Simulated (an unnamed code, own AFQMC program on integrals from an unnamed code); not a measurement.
**GaBGeH (doublet): quantum Monte Carlo beside coupled cluster, cc-pVDZ**

How near does AFQMC come to the top of the ladder for GaBGeH (doublet)?

The runs use the unnamed code, Gaussian basis, and an in-house AFQMC program on its integrals; all values are calculated; cc-pVDZ, frozen cores.

The runs, in order: 

## 1. The system

The geometry is a PBE0/def2-TZVP stationary point (not a proven minimum). No spin-orbit coupling is included. The filled d shell of Ge, Ga may be among the frozen orbitals whatever the setting's name suggests; the logs give the count.

4 atoms, charge 0, spin multiplicity 2.

Atoms are counted from 1 here; the program's logs count them from 0.

Bond lengths: B1–Ge2 1.894 Å, B1–Ga3 1.989 Å, Ge2–Ga3 2.532 Å, Ga3–H4 1.555 Å. Angles: Ge2–B1–Ga3 81.4°, B1–Ge2–Ga3 51.0°, B1–Ga3–Ge2 47.7°, B1–Ga3–H4 159.5°, Ge2–Ga3–H4 152.8°.

## 2. PBE (unrestricted)

in.yaml

```yaml
crystal:
  periodic: [false, false, false]
  atoms:
    - {symbol: B, position_ang: [0.000000, -1.370482, 0.096984]}
    - {symbol: Ge, position_ang: [0.000000, 0.130907, 1.251342]}
    - {symbol: Ga, position_ang: [0.000000, 0.065420, -1.279968]}
    - {symbol: H, position_ang: [0.000000, 0.739999, -2.681488]}
basis:
  gaussian: {orbitals: cc-pVDZ}
magnetization: {spin_polarized: true, initial_magnetization: 1}
hamiltonian: {xc: {name: PBE}}
output: {orbitals: {seedname: orbitals}}
```

Started as:

```sh
> dft run in.yaml --threads 1 --pin off --events-out ev --progress --plain --max-ram 1843MiB
```

Log:

```text
Functional definition: PBE
  name "PBE"
  cite "Perdew, Burke & Ernzerhof, Phys. Rev. Lett. 77, 3865 (1996) doi:10.1103/PhysRevLett.77.3865"
  parent pbe
  parameter kappa = 0.804
  parameter beta = 0.06672455060314922
  exchange = pbe_x(kappa = kappa, mu = beta*pi^2/3)
  correlation = pbe_c(beta = beta)
965 factors; their error is unknown
mean field evaluation 1: about -109559.2878 eV, gradient 3.3e1 eV
mean field evaluation 2: about -109529.8541 eV, gradient 5.4e1 eV
mean field evaluation 4: about -109565.9442 eV, gradient 8.6e0 eV
mean field evaluation 8: about -109566.5777 eV, gradient 9.6e-2 eV
mean field evaluation 16: about -109566.5576 eV, gradient 3.9e-4 eV
mean field evaluation 32: about -109566.1857 eV, gradient 1.1e0 eV
mean field -109566.55762494 eV, -4026.4967258363 hartree, gradient 6.6e-5 eV, S^2 0.756539; 5 other end points of the search recorded, 0 dependent functions left out
reference -109566.55765675 eV, -4026.4967270055 hartree; 35, 34 occupied and 38, 39 virtual orbitals, 965 factors
Total energy: -109566.55765675 eV, -4026.4967270055 hartree
```

It took 9 s on 1 thread of Arm Neoverse V1, shared host.

From the report: ⟨S²⟩ of the determinant 0.757 (pure doublet: 0.75).

## 3. r2SCAN (unrestricted)

Edit in.yaml of step 2 so:

```diff
@@ -10,3 +10,2 @@
 magnetization: {spin_polarized: true, initial_magnetization: 1}
-hamiltonian: {xc: {name: PBE}}
-output: {orbitals: {seedname: orbitals}}
+hamiltonian: {xc: {name: r2SCAN}}
```

Launched as before.

Log (excerpt; [...] marks lines left out):

```text
Functional definition: r2SCAN
  name "r2SCAN"
  cite "Furness, Kaplan, Ning, Perdew & Sun, J. Phys. Chem. Lett. 11, 8208 (2020) doi:10.1021/acs.jpclett.0c02405"
  cite "Furness, Kaplan, Ning, Perdew & Sun, J. Phys. Chem. Lett. 11, 9248 (2020) doi:10.1021/acs.jpclett.0c03077"
  parent r2scan
[...]
965 factors; their error is unknown
[...]
mean field -109582.93972531 eV, -4027.0987569208 hartree, gradient 6.0e-5 eV, S^2 0.771227; 9 other end points of the search recorded, 0 dependent functions left out
reference -109582.93973777 eV, -4027.0987573786 hartree; 35, 34 occupied and 38, 39 virtual orbitals, 965 factors
Total energy: -109582.93973777 eV, -4027.0987573786 hartree
```

Wall time 45 s (1 thread of Arm Neoverse V1, shared host).

From the report: ⟨S²⟩ of the determinant 0.771 (pure doublet: 0.75).

## 4. PBE0 (unrestricted)

Edit in.yaml of step 3 so:

```diff
@@ -10,2 +10,3 @@
 magnetization: {spin_polarized: true, initial_magnetization: 1}
-hamiltonian: {xc: {name: r2SCAN}}
+hamiltonian: {xc: {name: PBE0}}
+output: {orbitals: {seedname: orbitals}}
```

Launched as before.

Log (excerpt; [...] marks lines left out):

```text
Functional definition: PBE0
  name "PBE0"
  cite "Adamo & Barone, J. Chem. Phys. 110, 6158 (1999) doi:10.1063/1.478522"
  cite "Perdew, Burke & Ernzerhof, Phys. Rev. Lett. 77, 3865 (1996) doi:10.1103/PhysRevLett.77.3865"
  parent pbe
[...]
828 factors; integrals over basis functions are off by at most 6.5e-4 eV
[...]
mean field -109569.02180874 eV, -4026.5872829207 hartree, gradient 1.7e-5 eV, S^2 0.763966; 5 other end points of the search recorded, 0 dependent functions left out
reference -109569.02183264 eV, -4026.5872837991 hartree; 35, 34 occupied and 38, 39 virtual orbitals, 828 factors
Total energy: -109569.02183264 eV, -4026.5872837991 hartree
```

It took 8.5 s on 1 thread of Arm Neoverse V1, shared host.

From the report: ⟨S²⟩ of the determinant 0.764 (pure doublet: 0.75).

## 5. B3LYP (unrestricted)

Edit in.yaml of step 4 so:

```diff
@@ -10,3 +10,2 @@
 magnetization: {spin_polarized: true, initial_magnetization: 1}
-hamiltonian: {xc: {name: PBE0}}
-output: {orbitals: {seedname: orbitals}}
+hamiltonian: {xc: {name: B3LYP}}
```

Launched as before.

Log (excerpt; [...] marks lines left out):

```text
Functional definition: B3LYP
  name "B3LYP"
  cite "Stephens, Devlin, Chabalowski & Frisch, J. Phys. Chem. 98, 11623 (1994) doi:10.1021/j100096a001"
  cite "Becke, Phys. Rev. A 38, 3098 (1988) doi:10.1103/PhysRevA.38.3098"
  cite "Lee, Yang & Parr, Phys. Rev. B 37, 785 (1988) doi:10.1103/PhysRevB.37.785"
  cite "Vosko, Wilk & Nusair, Can. J. Phys. 58, 1200 (1980) doi:10.1139/p80-159"
[...]
828 factors; integrals over basis functions are off by at most 6.5e-4 eV
[...]
mean field -109586.60465077 eV, -4027.2334404472 hartree, gradient 1.9e-5 eV, S^2 0.758892; 1 other end points of the search recorded, 0 dependent functions left out
reference -109586.60485652 eV, -4027.2334480083 hartree; 35, 34 occupied and 38, 39 virtual orbitals, 828 factors
Total energy: -109586.60485652 eV, -4027.2334480083 hartree
```

It took 6.5 s on 1 thread of Arm Neoverse V1, shared host.

From the report: ⟨S²⟩ of the determinant 0.759 (pure doublet: 0.75).

## 6. wB97M-V (unrestricted)

Edit in.yaml of step 5 so:

```diff
@@ -10,2 +10,3 @@
 magnetization: {spin_polarized: true, initial_magnetization: 1}
-hamiltonian: {xc: {name: B3LYP}}
+hamiltonian: {xc: {name: wB97M-V}}
+output: {orbitals: {seedname: orbitals}}
```

The command is unchanged.

Log (excerpt; [...] marks lines left out):

```text
Functional definition: wB97M-V
  name "wB97M-V"
  cite "Mardirossian & Head-Gordon, J. Chem. Phys. 144, 214110 (2016) doi:10.1063/1.4952647"
  cite "Becke, J. Chem. Phys. 107, 8554 (1997) doi:10.1063/1.475007"
  cite "Vydrov & Van Voorhis, J. Chem. Phys. 133, 244103 (2010) doi:10.1063/1.3521275"
  # Of w^i u^j: cxij and so on, Table III.
[...]
  gx(w, u) = 1 - cx + cx01*u + cx10*w
  gss(w, u) = css00 + css04*u^4 + css10*w + css20*w^2 + css43*w^4*u^3
  gos(w, u) = cos00 + cos10*w + (cos20 + cos21*u)*w^2 + (cos60 + cos61*u)*w^6
[...]
      + integral(e_c_pw_mod_opposite_spin*gos(b97_w_opposite, b97_u_opposite)) + vv10(b, c)
828 factors; integrals over basis functions are off by at most 6.5e-4 eV
226 factors; integrals over basis functions are off by at most 3.5e-6 eV
[...]
mean field -109577.56439047 eV, -4026.9012170090 hartree, gradient 2.6e-5 eV, S^2 0.765175; 3 other end points of the search recorded, 0 dependent functions left out
reference -109577.56442858 eV, -4026.9012184096 hartree; 35, 34 occupied and 38, 39 virtual orbitals, 828 factors
Total energy: -109577.56442858 eV, -4026.9012184096 hartree
```

Wall time 32 s (1 thread of Arm Neoverse V1, shared host); peak memory 0.37 GiB.

From the report: ⟨S²⟩ of the determinant 0.765 (pure doublet: 0.75).

## 7. B2PLYP (unrestricted)

Edit in.yaml of step 6 so:

```diff
@@ -10,3 +10,3 @@
 magnetization: {spin_polarized: true, initial_magnetization: 1}
-hamiltonian: {xc: {name: wB97M-V}}
-output: {orbitals: {seedname: orbitals}}
+hamiltonian: {xc: {name: B2PLYP}}
+correlation: {electrons: outside_noble_gas}
```

Launched as before.

Log (excerpt; [...] marks lines left out):

```text
Functional definition: B2PLYP
  name "B2PLYP"
  cite "Grimme, J. Chem. Phys. 124, 034108 (2006) doi:10.1063/1.2148954"
  cite "Becke, Phys. Rev. A 38, 3098 (1988) doi:10.1103/PhysRevA.38.3098"
  cite "Lee, Yang & Parr, Phys. Rev. B 37, 785 (1988) doi:10.1103/PhysRevB.37.785"
[...]
828 factors; integrals over basis functions are off by at most 6.5e-4 eV
[...]
mean field -109558.28504566 eV, -4026.1927141551 hartree, gradient 9.6e-6 eV, S^2 0.779004; 6 other end points of the search recorded, 0 dependent functions left out
29 core orbitals not correlated: weight in the atoms' cores, before any rotation towards them, 0.994 or more for the frozen orbitals, at most 0.004 for the correlated occupied ones
reference -109558.28517622 eV, -4026.1927189532 hartree; 6, 5 occupied and 38, 39 virtual orbitals, 828 factors
second order -7.89071140 eV of doubles, -0.00000000 eV of singles
Total energy: -109560.41566830 eV, -4026.2710130930 hartree
```

It took 13 s on 1 thread of Arm Neoverse V1, shared host.

From the report: ⟨S²⟩ of the determinant 0.779 (pure doublet: 0.75).

## 8. CCSD(T) on ROHF

Edit in.yaml of step 7 so:

```diff
@@ -9,4 +9,3 @@
   gaussian: {orbitals: cc-pVDZ}
-magnetization: {spin_polarized: true, initial_magnetization: 1}
-hamiltonian: {xc: {name: B2PLYP}}
-correlation: {electrons: outside_noble_gas}
+magnetization: {spin_polarized: false, initial_magnetization: 1}
+correlation: {method: ccsd_t, electrons: outside_noble_gas, hamiltonian_folder: ham}
```

The command is unchanged.

Log (excerpt; [...] marks lines left out):

```text
Functional definition: HF
  name "HF"
  cite "Fock, Z. Phys. 61, 126 (1930) doi:10.1007/BF01340294"
  parent pbe
[...]
828 factors; integrals over basis functions are off by at most 6.5e-4 eV
[...]
mean field -109490.20446212 eV, -4023.6907988568 hartree, gradient 4.2e-6 eV, S^2 0.750000; 12 other end points of the search recorded, 0 dependent functions left out
[...]
determinant -109490.20446212 eV, -4023.6907988568 hartree, with singles and doubles -109496.94444133 eV, -4023.9384885241 hartree
determinant -109489.93142442 eV, -4023.6807649065 hartree, with singles and doubles -109496.28235114 eV, -4023.9141571585 hartree
determinant -109488.42398108 eV, -4023.6253673854 hartree, with singles and doubles -109495.00716974 eV, -4023.8672951065 hartree
determinant -109487.73899329 eV, -4023.6001945484 hartree, with singles and doubles -109494.72699662 eV, -4023.8569989341 hartree
determinant -109487.41654460 eV, -4023.5883447778 hartree, with singles and doubles -109493.43301148 eV, -4023.8094458573 hartree
29 core orbitals not correlated: weight in the atoms' cores, before any rotation towards them, 0.997 or more for the frozen orbitals, at most 0.003 for the correlated occupied ones
reference -109490.20446212 eV, -4023.6907988568 hartree; 6, 5 occupied and 38, 39 virtual orbitals, 828 factors
second order -6.01846987 eV of doubles, -0.08811718 eV of singles
cycle   1  -6.73906295 eV  change    9.2e-4 eV  update   4.7e-3
[...]
cycle   9  -6.74303546 eV  change    1.7e-6 eV  update   9.3e-6
perturbative correction -0.46693269 eV, -0.0171594600 hartree
Total energy: -109497.41443028 eV, -4023.9557602995 hartree
```

It took 29 s on 1 thread of Arm Neoverse V1, shared host.

From the report: correlation -7.2100 eV; T1 0.044; largest double amplitude 0.08.

This run also writes the integrals to the folder ham.

## 9. CCSDT(Q) on ROHF

Edit in.yaml of step 8 so:

```diff
@@ -10,2 +10,2 @@
 magnetization: {spin_polarized: false, initial_magnetization: 1}
-correlation: {method: ccsd_t, electrons: outside_noble_gas, hamiltonian_folder: ham}
+correlation: {method: ccsdt_q, electrons: outside_noble_gas}
```

Launched as before.

Log (excerpt; [...] marks lines left out):

```text
Functional definition: HF
  name "HF"
  cite "Fock, Z. Phys. 61, 126 (1930) doi:10.1007/BF01340294"
  parent pbe
[...]
1451 factors; integrals over basis functions are off by at most 1.4e-7 eV
[...]
mean field -109490.20462888 eV, -4023.6908049852 hartree, gradient 2.1e-6 eV, S^2 0.750000; 12 other end points of the search recorded, 0 dependent functions left out
[...]
determinant -109490.20462888 eV, -4023.6908049852 hartree, with singles and doubles -109496.94462017 eV, -4023.9384950964 hartree
determinant -109489.93159105 eV, -4023.6807710298 hartree, with singles and doubles -109496.28253254 eV, -4023.9141638247 hartree
determinant -109488.42415376 eV, -4023.6253737314 hartree, with singles and doubles -109495.00735680 eV, -4023.8673019808 hartree
determinant -109487.73915881 eV, -4023.6002006310 hartree, with singles and doubles -109494.72717669 eV, -4023.8570055518 hartree
determinant -109487.41670906 eV, -4023.5883508216 hartree, with singles and doubles -109493.43319156 eV, -4023.8094524751 hartree
29 core orbitals not correlated: weight in the atoms' cores, before any rotation towards them, 0.997 or more for the frozen orbitals, at most 0.003 for the correlated occupied ones
reference -109490.20462888 eV, -4023.6908049852 hartree; 6, 5 occupied and 38, 39 virtual orbitals, 1451 factors
second order -6.01849786 eV of doubles, -0.08811708 eV of singles
cycle   1  -6.33017918 eV  change   -2.2e-1 eV  update   1.3e-1
[...]
cycle  21  -7.24365898 eV  change    1.9e-7 eV  update   8.1e-7
perturbative correction -0.04641589 eV, -0.0017057525 hartree
Total energy: -109497.49470375 eV, -4023.9587102953 hartree
```

It took 85 s on 1 thread of Arm Neoverse V1, shared host; peak memory 0.63 GiB.

From the report: correlation -7.2901 eV; T1 0.047; largest double amplitude 0.09.

## 10. Phaseless AFQMC, CISD trial on ROHF

It reads the integrals that the CCSD(T) run on this determinant wrote.

Started as:

```sh
> afqmc ham --method phaseless --trial cisd --walkers 60 --populations 1 --least-time 40 --time-step 0.005 --steps-per-block 50 --equilibration-blocks 28 --max-blocks 300 --target-error 0.0004 --factor-cut 1e-05 --start spin_pure --seed 3194 --release-times 0.24,0.51,0.99,1.62,2.4 --release-step 0.03 --release-every 4 --taylor-order 6
```

Log:

```text
orbitals 44  electrons 6 5  factors 381 of 828
reference energy -4023.69079886 Eh
CCSD correlation -0.24780201 Eh in 16 cycles, weight of the determinant in the CISD state 0.7989
energy of the start -4023.938597 Eh
 block  time / (1/Eh)  mean weight  energy / Eh
     1     0.250  1.0012  -4023.933399
     2     0.500  1.0019  -4023.933982
     3     0.750  0.9985  -4023.935570
     4     1.000  0.9986  -4023.941602
     5     1.250  1.0031  -4023.944385
     6     1.500  1.0007  -4023.944901
     7     1.750  0.9994  -4023.952702
     8     2.000  1.0002  -4023.957160
     9     2.250  0.9998  -4023.953064
    10     2.500  0.9999  -4023.957376
    17     4.250  0.9992  -4023.958667
    25     6.250  0.9981  -4023.963832
    33     8.250  0.9992  -4023.960745
    41    10.250  1.0015  -4023.962501
    49    12.250  1.0007  -4023.949516
    57    14.250  1.0016  -4023.947836
    65    16.250  1.0005  -4023.964422
    73    18.250  0.9991  -4023.965804
    81    20.250  0.9998  -4023.963203
    89    22.250  1.0004  -4023.960018
    97    24.250  1.0006  -4023.944034
   105    26.250  1.0016  -4023.968536
   113    28.250  0.9999  -4023.965142
   121    30.250  0.9990  -4023.963343
   129    32.250  0.9996  -4023.955713
   137    34.250  0.9991  -4023.960489
   145    36.250  1.0005  -4023.948507
   153    38.250  0.9996  -4023.946848
   161    40.250  0.9999  -4023.957609
   169    42.250  1.0006  -4023.966629
   177    44.250  1.0004  -4023.970860
   185    46.250  0.9983  -4023.956700
   193    48.250  1.0009  -4023.954708
   201    50.250  1.0001  -4023.975692
   209    52.250  0.9989  -4023.950093
   217    54.250  1.0005  -4023.963953
   225    56.250  1.0010  -4023.965166
   233    58.250  0.9997  -4023.988058
   241    60.250  0.9980  -4023.952299
   249    62.250  0.9996  -4023.969514
   257    64.250  1.0005  -4023.963696
   265    66.250  1.0001  -4023.959150
   273    68.250  0.9997  -4023.958968
   281    70.250  0.9991  -4023.966595
   289    72.250  1.0021  -4023.964087
   297    74.250  1.0016  -4023.947436
   305    76.250  1.0014  -4023.979343
   313    78.250  1.0008  -4023.943624
   321    80.250  0.9990  -4023.959087
blocks merged  error / Eh  count
     1  0.000484  300
     2  0.000609  150
     4  0.000751  75
     8  0.000832  37
    16  0.000989  18
    32  0.001316  9
released: time / (1/Eh)  energy / Eh  error  mean overlap
  0.24  -4023.957475  0.000952  0.9993
  0.51  -4023.957922  0.000844  1.0011
  0.99  -4023.958556  0.000886  0.9968
  1.62  -4023.958492  0.000832  0.9966
  2.40  -4023.959403  0.001148  0.9956
energy -4023.957469 +/- 0.000989 Eh
```

Energy -109497.4609 ± 0.0269 eV. Caveats: constraint bias not in the error; error above the target. The error still grows with block length (0.0227 to 0.0358 eV), so the bar may be too small.

## 11. Phaseless AFQMC, single-determinant trial on ROHF

It reads the integrals that the CCSD(T) run on this determinant wrote.

Started as:

```sh
> afqmc ham --method phaseless --trial hf --walkers 120 --populations 1 --least-time 40 --time-step 0.005 --steps-per-block 20 --equilibration-blocks 112 --max-blocks 600 --target-error 0.0012000000000000001 --factor-cut 1e-05 --start spin_pure --seed 5070 --taylor-order 6
```

Log:

```text
orbitals 44  electrons 6 5  factors 381 of 828
reference energy -4023.69079886 Eh
CCSD correlation -0.24780201 Eh in 16 cycles, weight of the determinant in the CISD state 0.7989
energy of the start -4023.690812 Eh
 block  time / (1/Eh)  mean weight  energy / Eh
     1     0.100  0.9993  -4023.724001
     2     0.200  0.9990  -4023.751742
     3     0.300  1.0019  -4023.776708
     4     0.400  0.9994  -4023.797628
     5     0.500  1.0011  -4023.816713
     6     0.600  1.0012  -4023.831583
     7     0.700  1.0020  -4023.846997
     8     0.800  1.0018  -4023.859431
     9     0.900  1.0015  -4023.869519
    10     1.000  1.0004  -4023.880311
    18     1.800  1.0015  -4023.905541
    35     3.500  0.9995  -4023.963018
    52     5.200  1.0005  -4023.955981
    69     6.900  0.9993  -4023.916884
    86     8.600  0.9999  -4023.965101
   103    10.300  1.0008  -4023.963599
   120    12.000  0.9984  -4023.941343
   137    13.700  1.0002  -4023.933330
   154    15.400  1.0007  -4023.945469
   171    17.100  0.9990  -4023.983511
   188    18.800  1.0002  -4023.938348
   205    20.500  1.0009  -4023.931173
   222    22.200  0.9998  -4023.965689
   239    23.900  1.0009  -4023.940809
   256    25.600  1.0012  -4023.947829
   273    27.300  1.0013  -4023.980411
   290    29.000  0.9991  -4023.921670
   307    30.700  0.9985  -4023.934099
   324    32.400  1.0009  -4023.977806
   341    34.100  1.0013  -4023.959457
   358    35.800  1.0005  -4023.966467
   375    37.500  0.9993  -4023.945007
   392    39.200  0.9994  -4023.982650
   409    40.900  1.0003  -4023.937046
   426    42.600  1.0003  -4023.951778
   443    44.300  1.0013  -4023.933374
   460    46.000  1.0005  -4023.969749
   477    47.700  0.9991  -4023.952487
   494    49.400  0.9998  -4023.954476
   511    51.100  0.9993  -4023.961427
   528    52.800  0.9996  -4023.961995
   545    54.500  1.0007  -4023.976511
   562    56.200  0.9996  -4023.947855
   579    57.900  0.9943  -4023.959530
   596    59.600  1.0014  -4024.002947
   613    61.300  0.9998  -4023.975118
   630    63.000  0.9999  -4023.971575
   647    64.700  1.0005  -4023.957121
   664    66.400  1.0008  -4023.933378
   681    68.100  0.9975  -4023.936215
   698    69.800  0.9986  -4023.951480
blocks merged  error / Eh  count
     1  0.000806  600
     2  0.001086  300
     4  0.001446  150
     8  0.001850  75
    16  0.002177  37
    32  0.002285  18
    64  0.003027  9
energy -4023.954279 +/- 0.002285 Eh
```

Energy -109497.3741 ± 0.0622 eV. Caveats: constraint bias not in the error; error above the target. The error still grows with block length (0.0592 to 0.0824 eV), so the bar may be too small.

## 12. Free-projection AFQMC, CISD trial on ROHF

It reads the integrals that the CCSD(T) run on this determinant wrote.

Started as:

```sh
> afqmc ham --method free --trial cisd --walkers 60 --time-step 0.03 --max-blocks 80 --target-error 0.0004 --factor-cut 1e-05 --seed 4102 --times 0,0.21,0.42,0.81,1.2,1.8,2.4,3 --taylor-order 8
```

Log:

```text
orbitals 44  electrons 6 5  factors 381 of 828
reference energy -4023.69079886 Eh
CCSD correlation -0.24780201 Eh in 16 cycles, weight of the determinant in the CISD state 0.7989
repeat  energy at the last time / Eh  error
    10  -4023.961262  0.003028
    20  -4023.961524  0.001897
    30  -4023.959803  0.001488
    40  -4023.959578  0.001342
    50  -4023.958487  0.001168
    60  -4023.958345  0.001025
    70  -4023.958189  0.000929
    80  -4023.957971  0.000881
time / (1/Eh)  energy / Eh  error  mean overlap
  0.00  -4023.938739  0.000268  1.2534
  0.21  -4023.944349  0.000356  1.2571
  0.42  -4023.947826  0.000422  1.2600
  0.81  -4023.952221  0.000446  1.2566
  1.20  -4023.954445  0.000596  1.2570
  1.80  -4023.956392  0.000611  1.2744
  2.40  -4023.957327  0.000683  1.2907
  3.00  -4023.957971  0.000881  1.2825
energy -4023.957971 +/- 0.000881 Eh
```

Energy -109497.4746 ± 0.0240 eV. Caveats: remainder of the start not in the error; error above the target.

[end of part 1 of 2]
